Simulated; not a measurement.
**NiO (Fm-3m): from the first guess to the electronic structure**

What volume does NiO (Fm-3m) take, and is it a metal or an insulator at this level? The pressure is brought towards zero step by step, and the electronic structure follows.

Method: DFT PBE, scalar-relativistic, plane waves, PAW.

Spin polarisation is switched off on purpose; where the compound carries moments, volume, stiffness and gap are then not the real material's.

## 1. The system as given

The structure is cubic, space group Fm-3m (No. 225). Conventional cell: a = 4.172 Å, b = 4.172 Å, c = 4.172 Å, α = 90.00°, β = 90.00°, γ = 90.00°. Ni (site symmetry m-3m) is surrounded by 6 O at 2.09 Å. O (site symmetry m-3m) has 6 Ni at 2.09 Å as nearest neighbours.

Coordinates:

```
Ni O
1.0
     0.00000    2.08590    2.08590
     2.08590    0.00000    2.08590
     2.08590    2.08590    0.00000
Ni O
1 1
Direct
  0.00000 0.00000 0.00000
  0.50000 0.50000 0.50000
```

## 2. At the starting volume

input.yaml

```yaml
crystal:
  lattice:
    - [0.0, 2.0859016414, 2.0859016414]
    - [2.0859016414, 0.0, 2.0859016414]
    - [2.0859016414, 2.0859016414, 0.0]
  atoms:
    - { symbol: Ni, position: [0.0, 0.0, 0.0] }
    - { symbol: O, position: [0.5, 0.5, 0.5] }
basis:
  ecutwfc: 420
  ecutrho_ratio: 4
kpoints:
  mp_grid: { grid: [14, 14, 14] }
hamiltonian:
  xc: pbe
scf:
  occupations: { method: gaussian, width: 0.05 }
output:
  forces: true
  stress: true
  eigenvalues: true
```

Started as:

```
> dft run input.yaml --threads 1 --pin off --max-ram 2560MiB --backend cpu --events-out ev --progress --plain --runs-dir out
```

Further steps of the session: A step to a new volume; Next volume: 8.994 Å³/atom; A single point with the electronic structure.

Before running it: what results should come out? Wanted: space group; conventional cell; volume; pressure; gap; states at the Fermi level; Bader charges.

**Answer**, as computed:

| quantity | value |
| --- | --- |
| space group | Fm-3m (No. 225) |
| conventional cell | a = 4.159 Å, b = 4.159 Å, c = 4.159 Å, α = 90.00°, β = 90.00°, γ = 90.00° |
| volume | 8.994 Å³/atom |
| pressure | 0.00 GPa |
| gap | none (metal) |
| states at the Fermi level | 1.9 per eV per cell |
| Bader charges | Ni +1.05; O -1.05 e |

**Reading.** Over the 3 runs shown the cell moved from 9.08 to 8.99 Å³/atom, a change of -0.9 %, where the pressure is zero within 0.01 GPa. Bands cross the Fermi level, so it is a metal at this level; the largest share of the states at the Fermi level is Ni 3d (75 % of the projected weight). Ni gives up the most charge, +1.05 e by Bader's partition. Against the measured lattice constant a of NiO, 4.1801 Å (300 K; ceramic; “Structural, optical and electronic properties of Ni1−xCoxO in the complete composition range”, 2020, pmc:9058517), the calculated 4.159 Å is off by -0.5 %. 2 values of this kind are on record in papers (4.176 to 4.1801 Å); this one was drawn at random among those near their median, those with a stated uncertainty first. The calculation is for 0 K without zero-point motion. Spin polarisation wasn't allowed in this run.

**Sources of the measured values.**

From “Structural, optical and electronic properties of Ni1−xCoxO in the complete composition range”, 2020, pmc:9058517, for a ceramic of NiO at 300 K: lattice constant a 4.1801 ± 0.0003 Å.

Time and hardware: 4 timed runs behind this (inputs of 2 atoms) took 2.2 to 28 s of wall time each, on one thread of Intel Xeon Platinum 8259CL (Skylake/Cascade Lake). The hosts were shared, so the times are rough. The program was a development build.
